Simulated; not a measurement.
# F2H3SSi2 radical: one molecule under many settings

Aim: run F2H3SSi2 radical under a spread of inputs, and see what each costs and gives.

Method: the settings change from run to run; program: unnamed code, Gaussian basis.

**1. The geometry**

The structure was relaxed beforehand with PBE0-D4 in a triple-zeta def2 set.

SMILES `F[SiH](F)S[SiH2]`, 8 atoms, charge 0, spin multiplicity 2.

Atoms are counted from 1 here; the program's logs count them from 0.

Bond lengths: F1–Si2 1.586 Å, Si2–F3 1.584 Å, Si2–S4 2.104 Å, Si2–H6 1.470 Å, S4–Si5 2.148 Å, Si5–H7 1.488 Å, Si5–H8 1.486 Å. Angles: F1–Si2–F3 105.8°, F1–Si2–S4 110.9°, F1–Si2–H6 109.7°, F3–Si2–S4 111.4°, F3–Si2–H6 109.0°, S4–Si2–H6 109.9°, Si2–S4–Si5 99.4°, S4–Si5–H7 111.3°, S4–Si5–H8 104.8°, H7–Si5–H8 111.1°.

**2. BCCD(T)/STO-3G**

Options: atoms shaken by 0.03 Å, 1 DIIS vectors.

Contents of in.yaml:

```yaml
crystal:
  periodic: [false, false, false]
  atoms:
    - {symbol: F, position_ang: [-0.113749, 1.890622, -0.178478]}
    - {symbol: Si, position_ang: [-0.132342, 0.886498, 1.105987]}
    - {symbol: F, position_ang: [1.264922, 0.872484, 1.704843]}
    - {symbol: S, position_ang: [-0.749567, -1.026765, 0.423822]}
    - {symbol: Si, position_ang: [0.516589, -1.200895, -1.245773]}
    - {symbol: H, position_ang: [-1.088201, 1.436867, 2.117302]}
    - {symbol: H, position_ang: [0.099304, -0.297405, -2.369320]}
    - {symbol: H, position_ang: [0.273918, -2.661905, -1.689851]}
basis:
  gaussian: {orbitals: STO-3G}
magnetization: {spin_polarized: true, initial_magnetization: 1}
hamiltonian: {xc: {name: HF}}
correlation: {method: bccd_t, diis_vectors: 1}
```

Started as:

```bash
$ dft run in.yaml --threads 4 --pin off --events-out ev --progress --plain --max-ram 10444MiB
```

The log of the run, cut to the lines that bear on the results:

```text
Functional definition: HF
  name "HF"
  cite "Fock, Z. Phys. 61, 126 (1930) doi:10.1007/BF01340294"
  parent pbe
[...]
473 factors; integrals over basis functions are off by at most 3.5e-5 eV
[...]
mean field -31625.87613104 eV, -1162.2295110271 hartree, gradient 1.6e-6 eV, S^2 0.752259; 0 other end points of the search recorded, 0 dependent functions left out
17 core orbitals not correlated: weight in the atoms' cores, before any rotation towards them, 1.000 or more for the frozen orbitals, at most 0.000 for the correlated occupied ones
reference -31625.87613104 eV, -1162.2295110271 hartree; 16, 15 occupied and 7, 8 virtual orbitals, 473 factors
second order -3.08893287 eV of doubles, -0.00000000 eV of singles
cycle   1  -3.67809392 eV  change   -5.9e-1 eV  update   8.7e-2
[...]
cycle  17  -4.04673710 eV  change    2.2e-5 eV  update   2.7e-5
perturbative correction -0.17229110 eV, -0.0063315812 hartree
Total energy: -31630.09515924 eV, -1162.3845574536 hartree
```

Wall time 0.5 s (4 threads of Arm Neoverse V1, shared host).

⟨S²⟩ 0.752.

**3. r2SCAN/def2-TZVP**

Options: density fitting with def2-universal-jkfit, D3(BJ) dispersion, relativity set to none, high accuracy.

Contents of in.yaml:

```yaml
crystal:
  periodic: [false, false, false]
  atoms:
    - {symbol: F, position_ang: [-0.107672, 1.909788, -0.126208]}
    - {symbol: Si, position_ang: [-0.173566, 0.899042, 1.093975]}
    - {symbol: F, position_ang: [1.284067, 0.875991, 1.713562]}
    - {symbol: S, position_ang: [-0.766806, -1.015214, 0.453521]}
    - {symbol: Si, position_ang: [0.511421, -1.223280, -1.259559]}
    - {symbol: H, position_ang: [-1.114650, 1.403722, 2.104070]}
    - {symbol: H, position_ang: [0.125853, -0.274566, -2.338793]}
    - {symbol: H, position_ang: [0.333552, -2.632584, -1.696466]}
basis:
  gaussian: {orbitals: def2-TZVP, fitting: {mean_field: def2-universal-jkfit}}
magnetization: {spin_polarized: true, initial_magnetization: 1}
hamiltonian: {xc: {name: r2SCAN}, dispersion: d3bj, pseudopotentials: {relativity: none}}
accuracy: high
output: {forces: true}
```

Launched as before.

The log of the run, cut to the lines that bear on the results:

```text
Warning: the engine holds no damping parameters fitted to this dispersion correction and functional, so the run takes those fitted to r2scan beside the three-body term, which d3bj leaves out (hamiltonian.dispersion, under Limitations)
Functional definition: r2SCAN
  name "r2SCAN"
  cite "Furness, Kaplan, Ning, Perdew & Sun, J. Phys. Chem. Lett. 11, 8208 (2020) doi:10.1021/acs.jpclett.0c02405"
  cite "Furness, Kaplan, Ning, Perdew & Sun, J. Phys. Chem. Lett. 11, 9248 (2020) doi:10.1021/acs.jpclett.0c03077"
  parent r2scan
[...]
592 factors; integrals over basis functions are off by at most 1.6e0 eV
[...]
mean field -32076.14873508 eV, -1178.7767240197 hartree, gradient 4.7e-8 eV, S^2 0.754495; 0 other end points of the search recorded, 0 dependent functions left out
[...]
reference -32076.14873841 eV, -1178.7767241419 hartree; 33, 32 occupied and 158, 159 virtual orbitals, 592 factors
Total energy: -32076.20947645 eV, -1178.7789562239 hartree
Atom 0 at    -0.107672     1.909788    -0.126208 Å, force     0.005247     0.036952    -0.046913 eV/Å
Atom 1 at    -0.173566     0.899042     1.093975 Å, force    -0.060705     0.006950     0.045802 eV/Å
Atom 2 at     1.284067     0.875991     1.713562 Å, force     0.055354     0.002463     0.022410 eV/Å
Atom 3 at    -0.766806    -1.015214     0.453521 Å, force    -0.039875    -0.043159     0.030541 eV/Å
Atom 4 at     0.511421    -1.223280    -1.259559 Å, force     0.006727    -0.000443    -0.029276 eV/Å
Atom 5 at    -1.114650     1.403722     2.104070 Å, force     0.018278    -0.009883    -0.019512 eV/Å
Atom 6 at     0.125853    -0.274566    -2.338793 Å, force     0.009998    -0.008494     0.001723 eV/Å
Atom 7 at     0.333552    -2.632584    -1.696466 Å, force     0.004976     0.015614    -0.004774 eV/Å
Dipole moment:    -0.103108    -0.111805    -0.056552 e Å
```

Wall time 18 s (4 threads of Arm Neoverse V1, shared host); peak memory 0.54 GiB.

Largest force 0.076 eV/Å, dipole 0.78 D, ⟨S²⟩ 0.754.

**4. B2PLYP/def2-SVPD**

Set apart from the defaults: charge +1, multiplicity 1, coordinates scaled by 0.96.

Contents of in.yaml:

```yaml
crystal:
  periodic: [false, false, false]
  atoms:
    - {symbol: F, position_ang: [-0.103365, 1.833397, -0.121160]}
    - {symbol: Si, position_ang: [-0.166623, 0.863080, 1.050216]}
    - {symbol: F, position_ang: [1.232705, 0.840951, 1.645019]}
    - {symbol: S, position_ang: [-0.736134, -0.974605, 0.435381]}
    - {symbol: Si, position_ang: [0.490965, -1.174348, -1.209177]}
    - {symbol: H, position_ang: [-1.070064, 1.347573, 2.019907]}
    - {symbol: H, position_ang: [0.120819, -0.263584, -2.245242]}
    - {symbol: H, position_ang: [0.320210, -2.527281, -1.628607]}
basis:
  gaussian: {orbitals: def2-SVPD}
total_charge: 1
hamiltonian: {xc: {name: B2PLYP}}
output: {forces: true}
```

The command is unchanged.

The log of the run, cut to the lines that bear on the results:

```text
Functional definition: B2PLYP
  name "B2PLYP"
  cite "Grimme, J. Chem. Phys. 124, 034108 (2006) doi:10.1063/1.2148954"
  cite "Becke, Phys. Rev. A 38, 3098 (1988) doi:10.1103/PhysRevA.38.3098"
  cite "Lee, Yang & Parr, Phys. Rev. B 37, 785 (1988) doi:10.1103/PhysRevB.37.785"
[...]
1384 factors; integrals over basis functions are off by at most 9.9e-4 eV
[...]
mean field -32034.73354061 eV, -1177.2547436950 hartree, gradient 3.4e-6 eV, S^2 0.000000; 0 other end points of the search recorded, 0 dependent functions left out
17 core orbitals not correlated: weight in the atoms' cores, before any rotation towards them, 1.000 or more for the frozen orbitals, at most 0.000 for the correlated occupied ones
reference -32034.73373128 eV, -1177.2547507020 hartree; 15, 15 occupied and 113, 113 virtual orbitals, 1384 factors
second order -23.38656788 eV of doubles, -0.00000000 eV of singles
[...]
Total energy: -32041.04810460 eV, -1177.4867996418 hartree
Atom 0 at    -0.103365     1.833397    -0.121160 Å, force     0.137562     2.407835    -3.701137 eV/Å
Atom 1 at    -0.166623     0.863080     1.050216 Å, force    -2.685730     1.544732     2.668515 eV/Å
Atom 2 at     1.232705     0.840951     1.645019 Å, force     4.009695    -0.638877     1.506361 eV/Å
Atom 3 at    -0.736134    -0.974605     0.435381 Å, force    -0.069256    -3.013102    -0.418560 eV/Å
Atom 4 at     0.490965    -1.174348    -1.209177 Å, force    -2.090746    -0.575223     0.028034 eV/Å
Atom 5 at    -1.070064     1.347573     2.019907 Å, force    -0.963308     0.166361     0.819736 eV/Å
Atom 6 at     0.120819    -0.263584    -2.245242 Å, force     0.841430     1.317618    -0.678280 eV/Å
Atom 7 at     0.320210    -2.527281    -1.628607 Å, force     0.820353    -1.209343    -0.224669 eV/Å
Dipole moment:     0.115565    -0.941463    -0.850132 e Å
```

It took 8 s on 4 threads of Arm Neoverse V1, shared host; peak memory 0.53 GiB.

Largest force 4.418 eV/Å.

**5. r2SCANh/6-31G***

Set apart from the defaults: multiplicity 4, restricted open-shell orbitals, density fitting with cc-pVTZ-jkfit.

Contents of in.yaml:

```yaml
crystal:
  periodic: [false, false, false]
  atoms:
    - {symbol: F, position_ang: [-0.107672, 1.909788, -0.126208]}
    - {symbol: Si, position_ang: [-0.173566, 0.899042, 1.093975]}
    - {symbol: F, position_ang: [1.284067, 0.875991, 1.713562]}
    - {symbol: S, position_ang: [-0.766806, -1.015214, 0.453521]}
    - {symbol: Si, position_ang: [0.511421, -1.223280, -1.259559]}
    - {symbol: H, position_ang: [-1.114650, 1.403722, 2.104070]}
    - {symbol: H, position_ang: [0.125853, -0.274566, -2.338793]}
    - {symbol: H, position_ang: [0.333552, -2.632584, -1.696466]}
basis:
  gaussian: {orbitals: "6-31G*", fitting: {mean_field: cc-pVTZ-jkfit}}
magnetization: {spin_polarized: false, initial_magnetization: 3}
hamiltonian: {xc: {name: r2SCANh}}
output: {forces: true}
```

The command is unchanged.

The log of the run, cut to the lines that bear on the results:

```text
Functional definition: r2SCANh
  name "r2SCANh"
  cite "Bursch, Neugebauer, Ehlert & Grimme, J. Chem. Phys. 156, 134105 (2022) doi:10.1063/5.0086040"
  cite "Furness, Kaplan, Ning, Perdew & Sun, J. Phys. Chem. Lett. 11, 8208 (2020) doi:10.1021/acs.jpclett.0c02405"
  cite "Furness, Kaplan, Ning, Perdew & Sun, J. Phys. Chem. Lett. 11, 9248 (2020) doi:10.1021/acs.jpclett.0c03077"
  parent r2scan
[...]
611 factors; integrals over basis functions are off by at most 1.5e-1 eV
[...]
mean field -32064.05947840 eV, -1178.3324520311 hartree, gradient 1.5e-5 eV, S^2 3.750000; 7 other end points of the search recorded, 0 dependent functions left out
[...]
reference -32064.05949210 eV, -1178.3324525346 hartree; 34, 31 occupied and 59, 62 virtual orbitals, 611 factors
Total energy: -32064.05949210 eV, -1178.3324525346 hartree
Atom 0 at    -0.107672     1.909788    -0.126208 Å, force    -0.185919    -0.219759    -0.393352 eV/Å
Atom 1 at    -0.173566     0.899042     1.093975 Å, force    -0.129182     0.957606     1.602616 eV/Å
Atom 2 at     1.284067     0.875991     1.713562 Å, force     0.291558    -0.289775     0.038065 eV/Å
Atom 3 at    -0.766806    -1.015214     0.453521 Å, force    -3.180358     0.258550     3.749517 eV/Å
Atom 4 at     0.511421    -1.223280    -1.259559 Å, force     3.116794    -0.898963    -4.360140 eV/Å
Atom 5 at    -1.114650     1.403722     2.104070 Å, force    -0.035588     0.241521    -0.164727 eV/Å
Atom 6 at     0.125853    -0.274566    -2.338793 Å, force    -0.124926     0.043602    -0.368702 eV/Å
Atom 7 at     0.333552    -2.632584    -1.696466 Å, force     0.247622    -0.092782    -0.103277 eV/Å
Dipole moment:    -0.431607     0.102260     0.484557 e Å
```

Run time: 8 s. Hardware: 4 threads of Arm Neoverse V1, shared host; peak memory 0.32 GiB.

Largest force 5.434 eV/Å, dipole 3.16 D.

**6. B97M-V/def2-mTZVP**

This run has charge -1, multiplicity 1, unrestricted orbitals, high accuracy.

Edit in.yaml of step 5 so:

```diff
@@ -12,5 +12,6 @@
 basis:
-  gaussian: {orbitals: "6-31G*", fitting: {mean_field: cc-pVTZ-jkfit}}
-magnetization: {spin_polarized: false, initial_magnetization: 3}
-hamiltonian: {xc: {name: r2SCANh}}
-output: {forces: true}
+  gaussian: {orbitals: def2-mTZVP}
+total_charge: -1
+magnetization: {spin_polarized: true, initial_magnetization: 0}
+hamiltonian: {xc: {name: B97M-V}}
+accuracy: high
```

Launched as before.

The log of the run, cut to the lines that bear on the results:

```text
Functional definition: B97M-V
  name "B97M-V"
  cite "Mardirossian & Head-Gordon, J. Chem. Phys. 142, 074111 (2015) doi:10.1063/1.4907719"
  cite "Becke, J. Chem. Phys. 107, 8554 (1997) doi:10.1063/1.475007"
  cite "Vydrov & Van Voorhis, J. Chem. Phys. 133, 244103 (2010) doi:10.1063/1.3521275"
  # Of w^i u^j: cxij and so on, Table III.
[...]
  gx(w, u) = cx00 + cx01*u + cx02*u^2 + (cx10 + cx11*u)*w
  gss(w, u) = css00 + css02*u^2 + css10*w + (css32*w^3 + css42*w^4)*u^2
  gos(w, u) = cos00 + cos01*u + cos03*u^3 + cos10*w + cos32*w^3*u^2
[...]
      + integral(e_c_pw_mod_opposite_spin*gos(b97_w_opposite, b97_u_opposite)) + vv10(b, c)
2214 factors; integrals over basis functions are off by at most 9.9e-9 eV
[...]
mean field -32071.99911400 eV, -1178.6242282577 hartree, gradient 9.2e-8 eV, S^2 0.000000; 0 other end points of the search recorded, 0 dependent functions left out
reference -32071.99912013 eV, -1178.6242284829 hartree; 33, 33 occupied and 80, 80 virtual orbitals, 2214 factors
Total energy: -32071.99912013 eV, -1178.6242284829 hartree
```

Wall time 37 s (4 threads of Arm Neoverse V1, shared host); peak memory 1.1 GiB.

⟨S²⟩ 0.000.

[end of part 1 of 2]
